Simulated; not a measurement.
# C2H7Si2 radical: single points with varied inputs, part 2 of 2

Gaussian basis; the settings change from run to run. Earlier steps stand in the parts before.

**8. r2SCAN0/def2-mTZVP**

Set apart from the defaults: restricted open-shell orbitals, density fitting with cc-pVTZ-jkfit, a grid of angular degree 23, the search for lower states set to off.

The input, in.yaml:

```yaml
crystal:
  periodic: [false, false, false]
  atoms:
    - {symbol: C, position_ang: [-0.681128, 1.826032, 0.314530]}
    - {symbol: C, position_ang: [0.052280, 1.086880, 1.156856]}
    - {symbol: Si, position_ang: [0.354577, -0.718239, 0.976855]}
    - {symbol: Si, position_ang: [0.125884, -1.587596, -1.165817]}
    - {symbol: H, position_ang: [-1.128900, 1.404061, -0.580851]}
    - {symbol: H, position_ang: [-0.862375, 2.882546, 0.486663]}
    - {symbol: H, position_ang: [0.459636, 1.575639, 2.040982]}
    - {symbol: H, position_ang: [1.575445, -1.151300, 1.709861]}
    - {symbol: H, position_ang: [-1.208516, -1.213207, -1.707875]}
    - {symbol: H, position_ang: [1.164499, -1.091477, -2.112283]}
    - {symbol: H, position_ang: [0.213999, -3.070239, -1.098521]}
basis:
  gaussian: {orbitals: def2-mTZVP, fitting: {mean_field: cc-pVTZ-jkfit}, final_grid: {core_spheres: 8, valence_spheres: 7, degree: 23}}
magnetization: {spin_polarized: false, initial_magnetization: 1}
hamiltonian: {xc: {name: r2SCAN0}}
scf: {lower_state_search: off}
output: {forces: true}
```

Run with:

```sh
dft run in.yaml --threads 4 --pin off --events-out ev --progress --plain --max-ram 10444MiB
```

Log:

```text
Functional definition: r2SCAN0
  name "r2SCAN0"
  cite "Bursch, Neugebauer, Ehlert & Grimme, J. Chem. Phys. 156, 134105 (2022) doi:10.1063/5.0086040"
  cite "Furness, Kaplan, Ning, Perdew & Sun, J. Phys. Chem. Lett. 11, 8208 (2020) doi:10.1021/acs.jpclett.0c02405"
  cite "Furness, Kaplan, Ning, Perdew & Sun, J. Phys. Chem. Lett. 11, 9248 (2020) doi:10.1021/acs.jpclett.0c03077"
  parent r2scan
  parameter a = 0.25
  parameter k0 = 0.174
  parameter k1 = 0.065
  parameter a1 = 4.9479
  exchange = (1 - a)*r2scan_x(k0 = k0, k1 = k1, a1 = a1) + a*exact_x
  correlation = r2scan_c
these checks for a lower state are left out or cut short: stability, starts, cluster_reference, orbital_swaps, neighbouring_geometries, increment
610 factors; integrals over basis functions are off by at most 1.8e-1 eV
mean field evaluation 1: about -17929.4931 eV, gradient 5.5e1 eV
mean field evaluation 2: about -17929.4919 eV, gradient 5.5e1 eV
mean field evaluation 4: about -17938.1184 eV, gradient 9.1e0 eV
mean field evaluation 8: about -17938.6228 eV, gradient 1.4e-1 eV
mean field evaluation 16: about -17938.6233 eV, gradient 2.0e-4 eV
mean field -17938.62328381 eV, -659.2322464446 hartree, gradient 6.1e-6 eV, S^2 0.750000; 0 other end points of the search recorded, 0 dependent functions left out
the calculation of the forces begins
reference -17938.62329639 eV, -659.2322469067 hartree; 24, 23 occupied and 79, 80 virtual orbitals, 610 factors
Total energy: -17938.62329639 eV, -659.2322469067 hartree
Atom 0 at    -0.681128     1.826032     0.314530 Å, force     0.145599    -0.120725     0.160800 eV/Å
Atom 1 at     0.052280     1.086880     1.156856 Å, force    -0.170320     0.361998    -0.121194 eV/Å
Atom 2 at     0.354577    -0.718239     0.976855 Å, force     0.042304    -0.179508     0.076910 eV/Å
Atom 3 at     0.125884    -1.587596    -1.165817 Å, force     0.012686    -0.021792    -0.066408 eV/Å
Atom 4 at    -1.128900     1.404061    -0.580851 Å, force     0.049819     0.081148     0.111138 eV/Å
Atom 5 at    -0.862375     2.882546     0.486663 Å, force     0.016337    -0.139374    -0.028378 eV/Å
Atom 6 at     0.459636     1.575639     2.040982 Å, force    -0.055482    -0.032387    -0.121311 eV/Å
Atom 7 at     1.575445    -1.151300     1.709861 Å, force    -0.049371     0.031825    -0.062816 eV/Å
Atom 8 at    -1.208516    -1.213207    -1.707875 Å, force     0.082304    -0.029554     0.023445 eV/Å
Atom 9 at     1.164499    -1.091477    -2.112283 Å, force    -0.068847    -0.039184     0.044272 eV/Å
Atom 10 at     0.213999    -3.070239    -1.098521 Å, force    -0.005028     0.087552    -0.016458 eV/Å
Dipole moment:    -0.029433     0.145293     0.008562 e Å
Checks for a lower state left out: stability, starts, cluster_reference, orbital_swaps, neighbouring_geometries, increment
```

Wall time 0.6 s (4 threads of Intel Xeon 6975P-C, shared host).

Largest force 0.418 eV/Å, dipole 0.71 D.

**9. B2PLYP/x2c-TZVPPall**

This run has a grid of angular degree 23, a point charge of 2.00 e beside it.

in.yaml, as its differences from that of step 8:

```diff
@@ -15,6 +15,5 @@
 basis:
-  gaussian: {orbitals: def2-mTZVP, fitting: {mean_field: cc-pVTZ-jkfit}, final_grid: {core_spheres: 8, valence_spheres: 7, degree: 23}}
-magnetization: {spin_polarized: false, initial_magnetization: 1}
-hamiltonian: {xc: {name: r2SCAN0}}
-scf: {lower_state_search: off}
+  gaussian: {orbitals: x2c-TZVPPall, final_grid: {core_spheres: 8, valence_spheres: 7, degree: 23}, point_charges: [{charge: 2.00, position_ang: [6.405, -0.523, -0.685]}]}
+magnetization: {spin_polarized: true, initial_magnetization: 1}
+hamiltonian: {xc: {name: B2PLYP}}
 output: {forces: true}
```

Launched as before.

Log:

```text
Functional definition: B2PLYP
  name "B2PLYP"
  cite "Grimme, J. Chem. Phys. 124, 034108 (2006) doi:10.1063/1.2148954"
  cite "Becke, Phys. Rev. A 38, 3098 (1988) doi:10.1103/PhysRevA.38.3098"
  cite "Lee, Yang & Parr, Phys. Rev. B 37, 785 (1988) doi:10.1103/PhysRevB.37.785"
  parameter a = 0.53
  parameter c = 0.27
  exchange = (1 - a)*b88_x + a*exact_x
  correlation = (1 - c)*lyp_c + c*(mp2_os + mp2_ss)
1401 factors; integrals over basis functions are off by at most 1.2e-3 eV
mean field evaluation 1: about -17956.6244 eV, gradient 3.3e1 eV
mean field evaluation 2: about -17956.7779 eV, gradient 3.3e1 eV
mean field evaluation 4: about -17962.6649 eV, gradient 3.4e0 eV
mean field evaluation 8: about -17962.8675 eV, gradient 6.6e-1 eV
mean field evaluation 16: about -17962.8794 eV, gradient 7.5e-3 eV
mean field -17962.87938695 eV, -660.1236417936 hartree, gradient 1.8e-6 eV, S^2 0.783287; 0 other end points of the search recorded, 0 dependent functions left out
12 core orbitals not correlated: weight in the atoms' cores, before any rotation towards them, 1.000 or more for the frozen orbitals, at most 0.000 for the correlated occupied ones
reference -17962.87958196 eV, -660.1236489601 hartree; 12, 11 occupied and 220, 221 virtual orbitals, 1401 factors
second order -18.59348387 eV of doubles, -0.00000000 eV of singles
the calculation of the forces begins
mean field evaluation 32: about -17962.7331 eV, gradient 4.8e-1 eV
Total energy: -17967.89982261 eV, -660.3081394009 hartree
Relativity: scalar
Atom 0 at    -0.681128     1.826032     0.314530 Å, force    -0.069415     0.123649    -0.175292 eV/Å
Atom 1 at     0.052280     1.086880     1.156856 Å, force     0.269765     0.110510     0.179709 eV/Å
Atom 2 at     0.354577    -0.718239     0.976855 Å, force    -0.115306    -0.072573     0.071232 eV/Å
Atom 3 at     0.125884    -1.587596    -1.165817 Å, force    -0.387995    -0.234177    -0.140415 eV/Å
Atom 4 at    -1.128900     1.404061    -0.580851 Å, force     0.016454     0.064326     0.122698 eV/Å
Atom 5 at    -0.862375     2.882546     0.486663 Å, force    -0.010666    -0.149605    -0.006236 eV/Å
Atom 6 at     0.459636     1.575639     2.040982 Å, force    -0.114803    -0.031067    -0.064972 eV/Å
Atom 7 at     1.575445    -1.151300     1.709861 Å, force     0.086099     0.042989    -0.055177 eV/Å
Atom 8 at    -1.208516    -1.213207    -1.707875 Å, force     0.276092    -0.005384     0.069933 eV/Å
Atom 9 at     1.164499    -1.091477    -2.112283 Å, force     0.063001    -0.028535     0.011029 eV/Å
Atom 10 at     0.213999    -3.070239    -1.098521 Å, force     0.102606     0.190938    -0.025113 eV/Å
Dipole moment:    -0.480120     0.236541     0.046266 e Å
```

Wall time 9 s (4 threads of Intel Xeon 6975P-C, shared host); peak memory 1.2 GiB.

Largest force 0.474 eV/Å, dipole 2.58 D, ⟨S²⟩ 0.783.

**10. HSE06/aug-cc-pVTZ**

This run has D4 dispersion.

in.yaml, as its differences from that of step 9:

```diff
@@ -15,5 +15,5 @@
 basis:
-  gaussian: {orbitals: x2c-TZVPPall, final_grid: {core_spheres: 8, valence_spheres: 7, degree: 23}, point_charges: [{charge: 2.00, position_ang: [6.405, -0.523, -0.685]}]}
+  gaussian: {orbitals: aug-cc-pVTZ}
 magnetization: {spin_polarized: true, initial_magnetization: 1}
-hamiltonian: {xc: {name: B2PLYP}}
+hamiltonian: {xc: {name: HSE06}, dispersion: d4}
 output: {forces: true}
```

Same command.

Log:

```text
Functional definition: HSE06
  name "HSE06"
  cite "Heyd, Scuseria & Ernzerhof, J. Chem. Phys. 118, 8207 (2003) doi:10.1063/1.1564060"
  cite "Krukau, Vydrov, Izmaylov & Scuseria, J. Chem. Phys. 125, 224106 (2006) doi:10.1063/1.2404663"
  cite "Heyd & Scuseria, J. Chem. Phys. 120, 7274 (2004) doi:10.1063/1.1668634"
  cite "Ernzerhof & Perdew, J. Chem. Phys. 109, 3313 (1998) doi:10.1063/1.476928"
  cite "Perdew, Burke & Ernzerhof, Phys. Rev. Lett. 77, 3865 (1996) doi:10.1103/PhysRevLett.77.3865"
  parent pbe
  parameter a = 0.25
  parameter omega = 0.11/bohr
  # The whole range is PBE's own exchange, as in plane waves. The composition of these papers is wPBEh.
  exchange = pbe_x - a*pbe_x_sr(omega) + a*exact_x_sr(omega)
  correlation = pbe_c
1550 factors; their error is unknown
164 factors; integrals over basis functions are off by at most 1.9e-6 eV
mean field evaluation 1: about -17918.7800 eV, gradient 5.0e1 eV
mean field evaluation 2: about -17851.8978 eV, gradient 1.0e2 eV
mean field evaluation 4: about -17932.3848 eV, gradient 6.9e0 eV
mean field evaluation 8: about -17932.7800 eV, gradient 1.2e-1 eV
mean field evaluation 16: about -17932.8574 eV, gradient 1.5e-3 eV
mean field -17932.85742575 eV, -659.0203550689 hartree, gradient 6.7e-5 eV, S^2 0.765308; 0 other end points of the search recorded, 0 dependent functions left out
the calculation of the forces begins
reference -17932.85751094 eV, -659.0203581997 hartree; 24, 23 occupied and 329, 330 virtual orbitals, 1550 factors
Total energy: -17933.06267601 eV, -659.0278978769 hartree
Atom 0 at    -0.681128     1.826032     0.314530 Å, force    -0.025918     0.023927    -0.029117 eV/Å
Atom 1 at     0.052280     1.086880     1.156856 Å, force     0.004931     0.084834     0.045675 eV/Å
Atom 2 at     0.354577    -0.718239     0.976855 Å, force    -0.010563    -0.045254     0.011346 eV/Å
Atom 3 at     0.125884    -1.587596    -1.165817 Å, force    -0.008273    -0.006639     0.003590 eV/Å
Atom 4 at    -1.128900     1.404061    -0.580851 Å, force     0.008817     0.006793     0.014811 eV/Å
Atom 5 at    -0.862375     2.882546     0.486663 Å, force     0.004760    -0.018738    -0.001365 eV/Å
Atom 6 at     0.459636     1.575639     2.040982 Å, force    -0.009937    -0.008405    -0.018700 eV/Å
Atom 7 at     1.575445    -1.151300     1.709861 Å, force     0.038669    -0.017808     0.027552 eV/Å
Atom 8 at    -1.208516    -1.213207    -1.707875 Å, force    -0.041417     0.009842    -0.019076 eV/Å
Atom 9 at     1.164499    -1.091477    -2.112283 Å, force     0.035996     0.017678    -0.031771 eV/Å
Atom 10 at     0.213999    -3.070239    -1.098521 Å, force     0.002935    -0.046229    -0.002945 eV/Å
Dipole moment:    -0.019937     0.151060     0.010927 e Å
```

Wall time 9 s (4 threads of Intel Xeon 6975P-C, shared host); peak memory 1.7 GiB.

Largest force 0.096 eV/Å, dipole 0.73 D, ⟨S²⟩ 0.765.

**11. The runs in one table**

| level | charge | multiplicity | geometry | functions | energy (eV) | time |
| --- | --- | --- | --- | --- | --- | --- |
| wB97/def2-mTZVPP | 0 | 2 | shaken | 127 | -17939.213 | 13 s |
| r2SCAN0/def2-mTZVPP | 0 | 2 | relaxed | 127 | -17939.178 | 5.5 s |
| wB97X/def2-SVP | 0 | 2 | shaken | 99 | -17933.541 | 2.5 s |
| BHLYP/def2-mTZVP | 0 | 2 | shaken | 103 | -17938.734 | 0.9 s |
| wPBEh/def2-mTZVPP | 0 | 2 | relaxed, point charge | 127 | -17934.001 | 4.7 s |
| LC-wPBE/def2-TZVP | 0 | 2 | relaxed | 178 | -17936.035 | 2 s |
| r2SCAN0/def2-mTZVP | 0 | 2 | relaxed | 103 | -17938.623 | 0.6 s |
| B2PLYP/x2c-TZVPPall | 0 | 2 | relaxed, point charge | 244 | -17967.900 | 9 s |
| HSE06/aug-cc-pVTZ | 0 | 2 | relaxed | 353 | -17933.063 | 9 s |

**12. Outcome**

The summary covers parts 1 to 2.

| quantity | value |
| --- | --- |
| runs | 9 |
| quickest | r2SCAN0/def2-mTZVP, 0.6 s |
| slowest | wB97/def2-mTZVPP, 13 s |
| spread of total energies, same state and geometry | 6.1 eV |
| dipole, same state and geometry | 0.71 to 0.76 D |

In words: Run time spans a factor of 21, from r2SCAN0/def2-mTZVP to wB97/def2-mTZVPP. The jobs differ in tasks and options as well as level. The totals spread over 6 eV; they can't be compared across methods or bases. At the PBE0-D4/def2-TZVP geometry and in the same state, runs without warnings or point charges leave forces up to 0.42 eV/Å (r2SCAN0/def2-mTZVP), against 12.3 eV/Å where the atoms were moved. At that geometry and state the dipole changes by 7 % between the lowest and highest value.
